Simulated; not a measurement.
# LaRhS3: a trial structure relaxed, part 2 of 2

Where does this trial cell of LaRhS3 go when cell and atoms are let free?

DFT PBE, scalar-relativistic, plane waves, PAW. The steps go on from the part before.

### Step 4. Relaxation on the finer mesh

The end of the coarse run is made exact in the group found at a tolerance of 0.06 Å and reduced to its primitive cell.

input.yaml reads:

```yaml
crystal:
  lattice:
    - [5.4605037393, 0.0, 0.0]
    - [0.0, 5.4605037393, 0.0]
    - [0.0, 0.0, 5.4605037393]
  atoms:
    - { symbol: La, position: [0.5, 0.5, 0.5] }
    - { symbol: Rh, position: [0.0, 0.0, 0.0], spin: 2.11 }
    - { symbol: S, position: [0.0, 0.5, 0.5], spin: 0.58 }
    - { symbol: S, position: [0.5, 0.5, 0.0], spin: 0.58 }
    - { symbol: S, position: [0.5, 0.0, 0.5], spin: 0.58 }
basis:
  ecutwfc: 420
kpoints:
  mp_grid: { grid: [8, 8, 8] }
hamiltonian:
  xc: pbe
scf:
  occupations: { method: gaussian, width: 0.1 }
output:
  forces: true
  stress: true
  eigenvalues: true
  populations: true
  write_density: true
  write_potential: true
  elf: true
  volumetric_format: npy
magnetization:
  spin_polarized: true
relax:
  adjacent_minimum: "off"
  f_tol: 0.01
  max_steps: 80
  cell: { stress_tol: 0.05 }
```

On the command line:

```console
> dft run input.yaml --threads 1 --pin off --max-ram 2048MiB --backend cpu --events-out ev --progress --plain --runs-dir out
```

The log of the run:

```text
Warning: RAYON_NUM_THREADS=1 ignored (pool sized by the plan → 1); use --threads N
La: projections on atomic orbitals take those of the free atom [Kr 4d10] 4f0 5s2 5p6 5d1 6s2, of charge +0.00 (hamiltonian.pseudopotentials.projection_atoms); the dataset's partial waves leave at most 1.9e-5 of an orbital's norm unspanned inside its sphere
Engine: dft, x86_64-unknown-linux-gnu
Pseudopotentials: kind: paw
Pseudopotential: La, paw, valence charge 11, recommended cutoff 420 eV (normal), La.paw
Pseudopotential: Rh, paw, valence charge 17, recommended cutoff 420 eV (normal), Rh.paw
Pseudopotential: S, paw, valence charge 6, recommended cutoff 420 eV (normal), S.paw
Functional definition: PBE
  parameter kappa = 0.804
  parameter beta = 0.06672455060314922
  exchange = pbe_x(kappa = kappa, mu = beta*pi^2/3)
  correlation = pbe_c(beta = beta)
Crystal: 5 atoms, lattice volume = 162.816 Å³
Basis set: ecut = 420 eV, 3191 PW (Γ), exchange–correlation on 80×80×80 points (8 copies of the dense FFT grid, shifted against one another)
Bands: 30, of which v1, the nominal top of the filled ones, is band 23 counted from 1 (22 counted from 0)
Symmetry: 48 space group operations
Space group: Pm-3m (ITA 221), of the structure as read, at distance tolerance 5.5e-5 Å
Magnetic group: BNS 221.92 (UNI 1594), of the structure as read, at distance tolerance 5.5e-5 Å
k-points: 35 of 512
Non-local potential: La, projectors of the file, l = 0: 3, l = 1: 2, l = 2: 2, l = 3: 3
Non-local potential: Rh, projectors of the file, l = 0: 3, l = 1: 2, l = 2: 2, l = 3: 1
Non-local potential: S, projectors of the file, l = 0: 2, l = 1: 2, l = 2: 2
PAW form: soft (Blöchl's): semilocal exchange-correlation on the pseudo side does not see the compensation charge
PAW one-centre angular grid: La, 590 points (default); XC on 64 Gauss nodes
PAW one-centre angular grid: Rh, 590 points (default); XC on 64 Gauss nodes
PAW one-centre angular grid: S, 110 points (default); XC on 64 Gauss nodes
Initial density: superposition of atomic densities (chi_scale 0.1, normalization cell, long waves kept (reshape's long-wave potential 0.00 eV rms))
Starting moments: Σ|m| = 3.85 μB on 4 of 5 sites
Initial wavefunctions: pseudopotential atomic-orbital guess
Functional: x = pbe(κ = 0.804, μ = 0.2195149727645171), c = pbe(β = 0.06672455060314922)
SCF iter   1: F=—  HF=-15359.998873 eV  |F-HF|=—  |Δ(HF+E_count)|=         —  Δρ=7.58e-2 (↑4.89e-2 ↓7.58e-2)  dr2=7.35e1  dr2_m=3.43e-1  M=3.535 μB ∫|m|=4.019 μB  β_m=0.30  ethr=3.10e-3  ⟨swp⟩=5.6  Hψ=16392  notcnv=0
Mixer restart at iter 1: flushing history
automatic band count: the SCF goes on with 35 bands, as 30 were too few: the levels above may hold too much charge
preconditioner: auto → Kerker (q_TF=auto, 2.210 Å⁻¹)  [metal: Δε(μ)=0.005 eV  Ē_g=4.888 eV  σ=0.100 eV  W_gap=0.03  n_scr=26 (ndim 8)  ℏωp=15.9 eV  f_vac=0.005  D(μ)=12.48/eV (n_scr^D=146)]
spin=Collinear: Kerker preconditioning applied to the charge; magnetization (m = ρ↑ − ρ↓) channel mixes plain (no charge-response kernel on spin).
SCF iter   2: F=—  HF=-15357.948499 eV  |F-HF|=—  |Δ(HF+E_count)|=    2.05e0  Δρ=3.63e-2 (↑1.59e-2 ↓3.63e-2)  dr2=1.50e1  dr2_m=3.29e-1  M=3.874 μB ∫|m|=3.947 μB  β_m=0.35  ethr=3.10e-3  ⟨swp⟩=3.9  Hψ=6456  notcnv=0  defer=166
SCF iter   3: F=—  HF=-15357.980776 eV  |F-HF|=—  |Δ(HF+E_count)|=   3.23e-2  Δρ=2.25e-2 (↑1.44e-2 ↓2.25e-2)  dr2=6.74e0  dr2_m=1.49e-1  M=3.787 μB ∫|m|=3.837 μB  β_m=0.52  ethr=3.10e-3  ⟨swp⟩=3.4  Hψ=4738  notcnv=0  defer=235
SCF iter   4: F=—  HF=-15356.298115 eV  |F-HF|=—  |Δ(HF+E_count)|=    1.68e0  Δρ=1.53e-2 (↑6.83e-3 ↓1.53e-2)  dr2=8.25e-1  dr2_m=9.03e-2  M=3.570 μB ∫|m|=3.599 μB  β_m=0.72  ethr=3.10e-3  ⟨swp⟩=3.6  Hψ=5133  notcnv=0  defer=210
SCF iter   5: F=—  HF=-15356.842193 eV  |F-HF|=—  |Δ(HF+E_count)|=   5.44e-1  Δρ=1.14e-2 (↑2.76e-3 ↓1.14e-2)  dr2=3.69e-1  dr2_m=5.81e-2  M=3.454 μB ∫|m|=3.480 μB  β_m=0.86  ethr=1.79e-3  ⟨swp⟩=2.6  Hψ=4634  notcnv=0  defer=213
SCF iter   6: F=—  HF=-15357.050047 eV  |F-HF|=—  |Δ(HF+E_count)|=   2.08e-1  Δρ=4.06e-3 (↑2.30e-3 ↓4.06e-3)  dr2=4.69e-2  dr2_m=6.44e-3  M=3.587 μB ∫|m|=3.615 μB  β_m=0.84  ethr=8.02e-4  ⟨swp⟩=3.4  Hψ=5010  notcnv=0  defer=213
SCF iter   7: F=—  HF=-15357.086263 eV  |F-HF|=—  |Δ(HF+E_count)|=         —  Δρ=2.68e-3 (↑2.68e-3 ↓2.50e-3)  dr2=1.53e-2  dr2_m=7.47e-3  M=3.852 μB ∫|m|=3.885 μB  β_m=0.84  ethr=1.02e-4  ⟨swp⟩=2.3  Hψ=3883  notcnv=0  defer=235
Mixer restart at iter 7: flushing history
SCF iter   8: F=—  HF=-15357.091798 eV  |F-HF|=—  |Δ(HF+E_count)|=   5.53e-3  Δρ=1.18e-3 (↑1.18e-3 ↓9.91e-4)  dr2=4.01e-3  dr2_m=1.31e-3  M=3.906 μB ∫|m|=3.947 μB  β_m=0.92  ethr=3.33e-5  ⟨swp⟩=2.3  Hψ=4112  notcnv=0  defer=235
SCF iter   9: F=—  HF=-15357.091282 eV  |F-HF|=—  |Δ(HF+E_count)|=   5.16e-4  Δρ=3.25e-4 (↑3.25e-4 ↓2.40e-4)  dr2=7.76e-4  dr2_m=6.24e-5  M=3.926 μB ∫|m|=3.973 μB  β_m=0.96  ethr=8.73e-6  ⟨swp⟩=2.3  Hψ=3806  notcnv=0  defer=235
SCF iter  10: F=—  HF=-15357.091424 eV  |F-HF|=—  |Δ(HF+E_count)|=   1.42e-4  Δρ=6.01e-4 (↑8.72e-5 ↓6.01e-4)  dr2=1.21e-3  dr2_m=1.26e-4  M=3.928 μB ∫|m|=3.977 μB  β_m=0.98  ethr=1.69e-6  ⟨swp⟩=2.1  Hψ=3303  notcnv=0  defer=235
SCF iter  11: F=—  HF=-15357.091629 eV  |F-HF|=—  |Δ(HF+E_count)|=   2.04e-4  Δρ=2.44e-4 (↑5.57e-5 ↓2.44e-4)  dr2=3.04e-4  dr2_m=1.85e-5  M=3.929 μB ∫|m|=3.978 μB  β_m=0.99  ethr=1.69e-6  ⟨swp⟩=2.0  Hψ=2897  notcnv=0  defer=235
SCF iter  12: F=—  HF=-15357.091632 eV  |F-HF|=—  |Δ(HF+E_count)|=   3.71e-6  Δρ=5.92e-5 (↑3.57e-5 ↓5.92e-5)  dr2=1.77e-5  dr2_m=1.51e-6  M=3.930 μB ∫|m|=3.980 μB  β_m=0.99  ethr=6.61e-7  ⟨swp⟩=2.1  Hψ=3143  notcnv=0  defer=231
SCF iter  13: F=—  HF=-15357.091700 eV  |F-HF|=—  |Δ(HF+E_count)|=   6.79e-5  Δρ=6.75e-5 (↑1.40e-5 ↓6.75e-5)  dr2=2.22e-5  dr2_m=1.48e-6  M=3.931 μB ∫|m|=3.980 μB  β_m=0.99  ethr=3.84e-8  ⟨swp⟩=2.2  Hψ=3469  notcnv=0  defer=231
SCF iter  14: F=—  HF=-15357.091705 eV  |F-HF|=—  |Δ(HF+E_count)|=   4.27e-6  Δρ=1.73e-5 (↑4.43e-6 ↓1.73e-5)  dr2=1.55e-6  dr2_m=9.22e-8  M=3.931 μB ∫|m|=3.980 μB  β_m=1.00  ethr=3.84e-8  ⟨swp⟩=2.0  Hψ=2936  notcnv=0  defer=231
SCF iter  15: F=—  HF=-15357.091705 eV  |F-HF|=—  |Δ(HF+E_count)|=   5.17e-7  Δρ=2.59e-6 (↑1.11e-6 ↓2.59e-6)  dr2=4.26e-8  dr2_m=1.27e-9  M=3.931 μB ∫|m|=3.980 μB  β_m=1.00  ethr=3.37e-9  ⟨swp⟩=2.0  Hψ=3196  notcnv=0  defer=231
SCF iter  16: F=-15357.091705 eV  HF=-15357.091705 eV  |F-HF|=2.89e-9  |Δ(HF+E_count)|=   2.40e-8  Δρ=1.44e-6 (↑3.99e-7 ↓1.44e-6)  dr2=7.83e-9  dr2_m=8.58e-10  M=3.931 μB ∫|m|=3.980 μB  ethr=9.27e-11  ⟨swp⟩=12.4  Hψ=16704  notcnv=0
SCF 1 converged in 16 iterations: F = -15357.091705 eV  dr2 = 7.83e-9
relax step   1: F+E_penalty+E_count = -15357.09170516 eV  Δ(F+E_penalty+E_count) = +0.000e0 eV  max|allowed force component| = 7.389e-30 eV/Å  Δτ_max = 0.0000 Å  P = +0.549 GPa  Ω = 162.816 Å³  (16 SCF iters, dr2 threshold 1.00e-7 eV, accepted)
[... 21 lines left out ...]
relax step   2: F+E_penalty+E_count = -15357.09615172 eV  Δ(F+E_penalty+E_count) = -4.447e-3 eV  max|allowed force component| = 3.445e-30 eV/Å  Δτ_max = 0.0000 Å  P = +0.118 GPa  Ω = 165.045 Å³  energy of the carried Pulay correction = -1.450e-4 eV  (10 SCF iters, dr2 threshold 5.00e-7 eV, accepted)
[... 14 lines left out ...]
relax step   3: F+E_penalty+E_count = -15357.09635136 eV  Δ(F+E_penalty+E_count) = -1.996e-4 eV  max|allowed force component| = 5.798e-30 eV/Å  Δτ_max = 0.0000 Å  P = +0.005 GPa  Ω = 165.670 Å³  energy of the carried Pulay correction = -1.853e-4 eV  (9 SCF iters, dr2 threshold 3.51e-8 eV, accepted)
[... 14 lines left out ...]
relax step   4: F+E_penalty+E_count = -15357.09653888 eV  Δ(F+E_penalty+E_count) = -1.875e-4 eV  max|allowed force component| = 7.087e-30 eV/Å  Δτ_max = 0.0000 Å  P = +0.004 GPa  Ω = 165.670 Å³  stress off target by 4.33e-3 GPa  SCF on the basis re-selected at this cell (its energy is not comparable with the rows above)  (9 SCF iters)
basis re-selected at this cell: Δ(F+E_penalty+E_count) = -1.875e-4 eV, ΔP = -0.001 GPa vs the last step (what re-selecting the basis moved, of the pressure what is left beyond the Pulay correction that the steps carried, after the strain that the cell walked since its last selection, with what the two solves' SCF thresholds leave and, on support functions, any second-order correction that the steps lacked; it is no measure of the basis error at this ecutwfc). This SCF's stress stands 4.33e-3 GPa from its target on what of the cell is left free (relax.cell.stress_tol is 5.00e-2 GPa) and its largest allowed force component is 7.09e-30 eV/Å (relax.f_tol is 1.00e-2 eV/Å): within both
SCF converged after 9 iterations
Magnetization: 3.9438 μB (24.9719 up, 21.0281 down)
Absolute magnetization: 3.9932 μB (∫|ρ↑−ρ↓|, with the PAW one-centre terms)
Spin contamination: 0.0110 ħ² per cell (⟨S²⟩ above its minimum at these occupations)
Per-site moments (μB) at R_I (Å): [(0.023563161543593412, 1.1327695543152363), (1.9273389740353208, 1.6019780667559336), (0.5277184877953996, 1.1327695543152363), (0.5277184877953996, 1.1327695543152363), (0.5277184877954002, 1.1327695543152363)]
Free energy (F): -15357.096539 eV
Harris-Foulkes:  -15357.096539 eV  (|F-HF|=1.82e-12)
Internal energy: -15357.064210 eV  (E = F + TS)
E sigma→0 (E₀):  -15357.080374 eV
Entropy (-TS):   -0.032329 eV (-6.466 meV/atom)
Fermi energy:    3.689474 eV
--- Per-component energies (eV) ---
  E_band       = -496.909871
  E_kinetic    = 1080.043077
  E_local      = -3967.405179  (includes V_loc(G=0)·N_el)
  E_nonlocal   = 547.500994
  E_hartree    = 1437.954337
  E_xc         = -643.487792
  E_vxc        = -675.489759  (∫ρ·V_xc dr)
  E_paw        = -10809.728456  (= ΣΔE_a)
  E_vpaw       = -357.468559  (= ΣTr[D̂ρ^β])
  E_aug_tail   = 0.000908  (compensation charges beyond the density's cutoff)
  E_ewald      = -3001.942099
  E_smearing   = -0.032329  (= −TS)
  E_closure    = -0.000000  (closes the sum)
  Σ components = -15357.096539   (vs F -15357.096539, Δ=0.00e0)
--- Forces (eV/Å), atoms counted from 1 ---
  atom   1  La     0.00000000     0.00000000     0.00000000
  atom   2  Rh     0.00000000     0.00000000    -0.00000000
  atom   3  S     -0.00000000    -0.00000000    -0.00000000
  atom   4  S     -0.00000000     0.00000000     0.00000000
  atom   5  S      0.00000000    -0.00000000     0.00000000
  max |Σ_I F_I| component: 9.27e-30 eV/Å
--- Stress (GPa, compression-positive) ---
        0.004326       0.000000       0.000000
        0.000000       0.004326      -0.000000
        0.000000      -0.000000       0.004326
  P = ⅓ Tr σ = 0.0043 GPa (0.043 kbar)
--- Band table (eV; the first three rows and the last of 70) ---
  k-point 0 ↑: bands = ["-74.3972", "-42.3702", "-42.3702", "-42.3702", "-26.7812", "-10.8073", "-10.8073", "-10.8073", "-7.6756", "-7.4222", "-7.4222", "1.9974", "1.9974", "1.9974", "2.3252", "2.3252", "2.3252", "2.4186", "2.4186", "2.8714", "2.8714", "2.8714", "3.4884", "3.4884", "3.4884", "4.4519", "7.0256", "7.0256", "7.0256", "8.0970", "8.3056", "8.3056", "8.3056", "8.6091", "8.6091"]
[... 3 lines left out ...]
--- Relaxed structure (3 steps of the walk, 3 accepted, 1 SCFs on fresh bases) ---
  F+E_penalty+E_count = -15357.09653888 eV   max|allowed force component| = 7.087e-30 eV/Å   (the final SCF, on the basis selected at the relaxed cell)
  cell:  # Å, volume = 165.6696 Å³
    - [5.492216020922358, 6.400958571677629e-35, 1.925929944387236e-34]
    - [6.400958571677629e-35, 5.492216020922358, 0.0]
    - [1.925929944387236e-34, 0.0, 5.492216020922358]
  atoms:
    - { symbol: La, position: [0.5, 0.5, 0.5] }
    - { symbol: Rh, position: [2.6452641134510358e-36, 1.214708954862695e-36, 1.0287138218948674e-36] }
    - { symbol: S, position: [-2.939182348310633e-37, 0.5, 0.5] }
    - { symbol: S, position: [0.5, 0.5, -8.082751457754934e-37] }
    - { symbol: S, position: [0.5, -4.9598702127631845e-37, 0.5] }
--- Löwdin populations: 5 sites ---
  site symbol       q [e]    m [muB]
     0     La     10.7480    -0.0188
     1     Rh     16.3865     1.8915
     2      S      6.2579     0.6913
     3      S      6.2579     0.6913
     4      S      6.2579     0.6913
  spilling = 0.001994 (of n_electrons = 46.000000)
```

It took 2.3 min on 1 thread of Intel Xeon Platinum 8259CL at 2.50GHz (Skylake/Cascade Lake), shared host; peak memory 0.74 GiB.

Relaxation path:

| step | energy from step 1 (eV/cell) | largest force component (eV/Å) | pressure (GPa) | volume (Å³) |
| --- | --- | --- | --- | --- |
| 1 | 0.0000 | 0.0000 | 0.55 | 162.82 |
| 2 | -0.0044 | 0.0000 | 0.12 | 165.05 |
| 3 | -0.0046 | 0.0000 | 0.01 | 165.67 |
| 4 | -0.0048 | 0.0000 | 0.00 | 165.67 |

Step 1 is the start. Step 4 repeats the geometry before it on a plane-wave basis chosen anew for that cell, so its energy need not be comparable with the rows above.

|  | before | after | change |
| --- | --- | --- | --- |
| a (Å) | 5.461 | 5.492 | +0.6 % |
| b (Å) | 5.461 | 5.492 | +0.6 % |
| c (Å) | 5.461 | 5.492 | +0.6 % |
| volume (Å³/atom) | 32.56 | 33.13 | +1.8 % |
| shortest distance (Å) | 2.730 | 2.746 | +0.6 % |
| space group (0.01 Å) | Pm-3m | Pm-3m | same |

Forces and stress were held to the start's 48 operations: a distortion of lower symmetry was not tested.

Per atom:

```
atom  moment in the atom's sphere (μB)  Löwdin electrons
 La1                              0.02             10.75
 Rh2                              1.93             16.39
  S3                              0.53              6.26
  S4                              0.53              6.26
  S5                              0.53              6.26
```

Density in a lattice plane of the grid's cell (edges 5.49 and 5.49 Å, at 0.500 of the third edge), which holds La and S.

Values in e/Å³, 12 rows by 12 columns:
```
 0.01  0.01  0.03  0.11  0.46  1.07  1.08  1.07  0.46  0.11  0.03  0.01
 0.03  0.03  0.03  0.07  0.22  0.55  0.77  0.55  0.22  0.07  0.03  0.03
 0.13  0.11  0.07  0.06  0.11  0.26  0.36  0.26  0.11  0.06  0.07  0.11
 0.60  0.46  0.22  0.11  0.25  0.74  1.05  0.74  0.25  0.11  0.22  0.46
 0.95  1.07  0.55  0.26  0.74  1.60  1.59  1.60  0.74  0.26  0.55  1.07
-0.02  1.08  0.77  0.36  1.05  1.59  1.39  1.59  1.05  0.36  0.77  1.08
 0.95  1.07  0.55  0.26  0.74  1.60  1.59  1.60  0.74  0.26  0.55  1.07
 0.60  0.46  0.22  0.11  0.25  0.74  1.05  0.74  0.25  0.11  0.22  0.46
 0.13  0.11  0.07  0.06  0.11  0.26  0.36  0.26  0.11  0.06  0.07  0.11
 0.03  0.03  0.03  0.07  0.22  0.55  0.77  0.55  0.22  0.07  0.03  0.03
 0.01  0.01  0.03  0.11  0.46  1.07  1.08  1.07  0.46  0.11  0.03  0.01
 0.01  0.01  0.03  0.13  0.60  0.95 -0.02  0.95  0.60  0.13  0.03  0.01
```
Columns run along the first of these edges and rows up along the second, over one cell in 12 and 12 even steps from the bottom left corner. Atoms in the plane (fractional): La at (0.50, 0.50), S at (1.00, 0.50), S at (0.50, 1.00).

ELF in the same plane.

Ten even steps from ' ' (0.01) to '@' (0.88):
```
        ..==**%%@@@@##==::==##@@@@%%**==..      
          ::++%%@@@@@@@@%%@@@@@@@@%%++::        
..        ..--**%%@@@@@@@@@@@@@@%%**--..        
----::..    ..::==++**######**++==::..    ..::--
####**==::      ....::::--::::....      ::==**##
@@%%%%##++::    ..--==++**++==--..    ::++##%%%%
@@@@@@@@##==....==##%%@@@@@@%%##==....==##@@@@@@
##%%@@@@@@++::--##@@@@%%##%%@@@@##--::++@@@@@@%%
..--%%@@@@**::==%%@@##--..--##@@%%==::**@@@@%%--
  ..**@@@@**--++%%%%++      ++%%%%++--**@@@@**..
..--%%@@@@**::==%%@@##--..--##@@%%==::**@@@@%%--
##%%@@@@@@++::--##@@@@%%##%%@@@@##--::++@@@@@@%%
@@@@@@@@##==....==##%%@@@@@@%%##==....==##@@@@@@
@@%%%%##++::    ..--==++**++==--..    ::++##%%%%
####**==::      ....::::--::::....      ::==**##
----::..    ..::==++**######**++==::..    ..::--
..        ..--**%%@@@@@@@@@@@@@@%%**--..        
          ::++%%@@@@@@@@%%@@@@@@@@%%++::        
        ..==**%%@@@@##==::==##@@@@%%**==..      
        ..==##%%@@@@++      ++@@@@%%##==..      
```
Columns run along the first of these edges and rows up along the second, over one cell in 24 and 20 even steps from the bottom left corner. Atoms in the plane (fractional): La at (0.50, 0.50), S at (1.00, 0.50), S at (0.50, 1.00).

Both are smooth fields of the valence electrons: close to the nuclei they are not physical.

Spin density (up less down) in a lattice plane of the grid's cell (edges 5.49 and 5.49 Å, at 0.500 of the third edge), which holds La and S.

Ten even steps from '0' (-0.04 e/Å³) to '9' (0.15 e/Å³):
```
222222246885258864222222
222222234565456543222222
222222223344344332222222
222222222222222222222222
322222222222222222222222
443322222211111222222334
875432222221112222223457
997532222222222222223579
555432211222222211223455
014432211122322111223441
555432211222222211223455
997532222222222222223579
875432222221112222223457
443322222211111222222334
322222222222222222222222
222222222222222222222222
222222223344344332222222
222222234565456543222222
222222246885258864222222
222222346993039964322222
```
Columns run along the first of these edges and rows up along the second, over one cell in 24 and 20 even steps from the bottom left corner. Atoms in the plane (fractional): La at (0.50, 0.50), S at (1.00, 0.50), S at (0.50, 1.00).

Outside the cores ELF peaks at 0.89 in the shell around S, 0.8 Å from S.

### Step 5. Summary of results

This closing draws on all 2 parts. Changes of volume or cell count from the first structure of part 1.

| quantity | value |
| --- | --- |
| symmetry at the end (tolerance 0.05 Å) | space group Pm-3m (No. 221) |
| conventional cell | a = 5.492 Å, b = 5.492 Å, c = 5.492 Å, α = 90.00°, β = 90.00°, γ = 90.00° |
| volume | 33.13 Å³/atom |
| energy over the elements | +0.42 eV/atom |
| gap on the mesh | none (metal) |
| total moment | 3.94 μB/cell |

In words: The space group Pm-3m (No. 221) is kept, and the volume per atom grows by 50.6 % from the first guess. The formation energy is positive, so the separate elements lie lower. No finished test with a distortion of lower symmetry is shown, so the end may be a saddle point. Spin-orbit coupling is left out for La. Other magnetic orders were not searched.
